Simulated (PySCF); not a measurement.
**HBr (hydrogen bromide) at r2SCAN/cc-pVTZ**

Aim: the vertical singlet–triplet gap of HBr (hydrogen bromide) at r2SCAN/cc-pVTZ, from 2 runs. Input form: a Python script.

The results are computed with PySCF 2.14.0.

8 further runs of the same task are left out: 8 set aside as unsound or not needed.

**What was measured.**

From NIST CCCBDB, for the gas: dipole moment 0.83 D.

The runs below are set against these values where they give the same quantity.

## Step 1: The system as given

HBr: 2 atoms, total charge 0, spin state singlet. As SMILES, `Br`. The coordinates come from a PBE0-D4/def2-TZVP relaxation.

Bond lengths: Br1–H2 1.420 Å.

## Step 2: A single-point energy at r2SCAN/cc-pVTZ

The input, mol.xyz:

```xyz
2
BrH
Br    -0.603220     0.217960    -0.305050
H      0.603220    -0.217960     0.305050
```

The input, input.py:

```python
from pyscf import gto, dft

mol = gto.M(
    atom='mol.xyz',
    spin=0,
    basis='cc-pvtz',
    verbose=3,
    max_memory=1860,
    charge=0,
)

myscf = dft.RKS(mol)
myscf.xc = 'r2scan'
myscf.conv_tol = 1e-10
myscf.grids.level = 5
myscf.kernel()
if not myscf.converged:
    myscf = myscf.newton().run(myscf.mo_coeff, myscf.mo_occ)

energy = myscf.e_tot
print('E = %.10f Eh' % energy)
```

On the command line:

```sh
$ OMP_NUM_THREADS=1 python input.py
```

What it wrote:

```text
converged SCF energy = -2574.78722431632
E = -2574.7872243163 Eh
```

Run time: 4.5 s. Hardware: 1 thread of Arm Neoverse V2, shared host; peak memory 0.3 GiB.

## Step 3: The triplet at the same level

mol.xyz is that of step 2.

The input, input.py:

```python
from pyscf import gto, dft

mol = gto.M(
    atom='mol.xyz',
    basis='cc-pvtz',
    charge=0,
    max_memory=1860,
    verbose=3,
    spin=2,
)

mf = dft.UKS(mol, xc='r2scan')
mf.grids.level = 5
mf.conv_tol = 1e-10
mf.kernel()
if not mf.converged:
    mf = mf.newton().run(mf.mo_coeff, mf.mo_occ)

etot = mf.e_tot
print('E(%s) = %.9f' % ('R2SCAN', etot))
```

On the command line:

```sh
$ OMP_NUM_THREADS=1 python input.py
```

What it wrote:

```text
WARN: HOMO -0.0323965767849899 >= LUMO -0.314629667533732

WARN: HOMO -0.0774850723849436 >= LUMO -0.324731781109593

WARN: HOMO -0.0768431596176837 >= LUMO -0.290231051950746

WARN: HOMO -0.0797258708031388 >= LUMO -0.288465624427933

WARN: HOMO -0.0800021270564351 >= LUMO -0.287641952645974

WARN: HOMO -0.0795532207175542 >= LUMO -0.287383937992225

WARN: HOMO -0.0796169864639555 >= LUMO -0.287382271339291

WARN: HOMO -0.0796113196823285 >= LUMO -0.287378641732165

WARN: HOMO -0.0796124211139801 >= LUMO -0.287378902718927

WARN: HOMO -0.0796125516993875 >= LUMO -0.28737921536012

converged SCF energy = -2574.55707646079  <S^2> = 2.0053215  2S+1 = 3.0035455
E(R2SCAN) = -2574.557076461
```

Wall time 8.7 s (1 thread of Arm Neoverse V2, shared host); peak memory 0.32 GiB.

## Step 4: Summary of results

At r2SCAN/cc-pVTZ:

```
                                        quantity           value
                           singlet: total energy  -2574.78722 Eh
                          singlet: dipole moment          0.97 D
                            singlet: HOMO energy        -7.77 eV
                            singlet: LUMO energy        -0.72 eV
                          singlet: HOMO–LUMO gap         7.05 eV
                           triplet: total energy  -2574.55708 Eh
                          triplet: dipole moment          1.34 D
     triplet: HOMO energy (highest over α and β)        -2.17 eV
                                   triplet: ⟨S²⟩           2.005
vertical energy of the triplet above the singlet        6.263 eV
```

What this shows: At this shape the triplet lies 6.26 eV (604 kJ/mol) above the singlet. At r2SCAN/cc-pVTZ: The measured dipole moment is 0.83 D (NIST CCCBDB); the computed value is 0.14 D (17 %) too high.
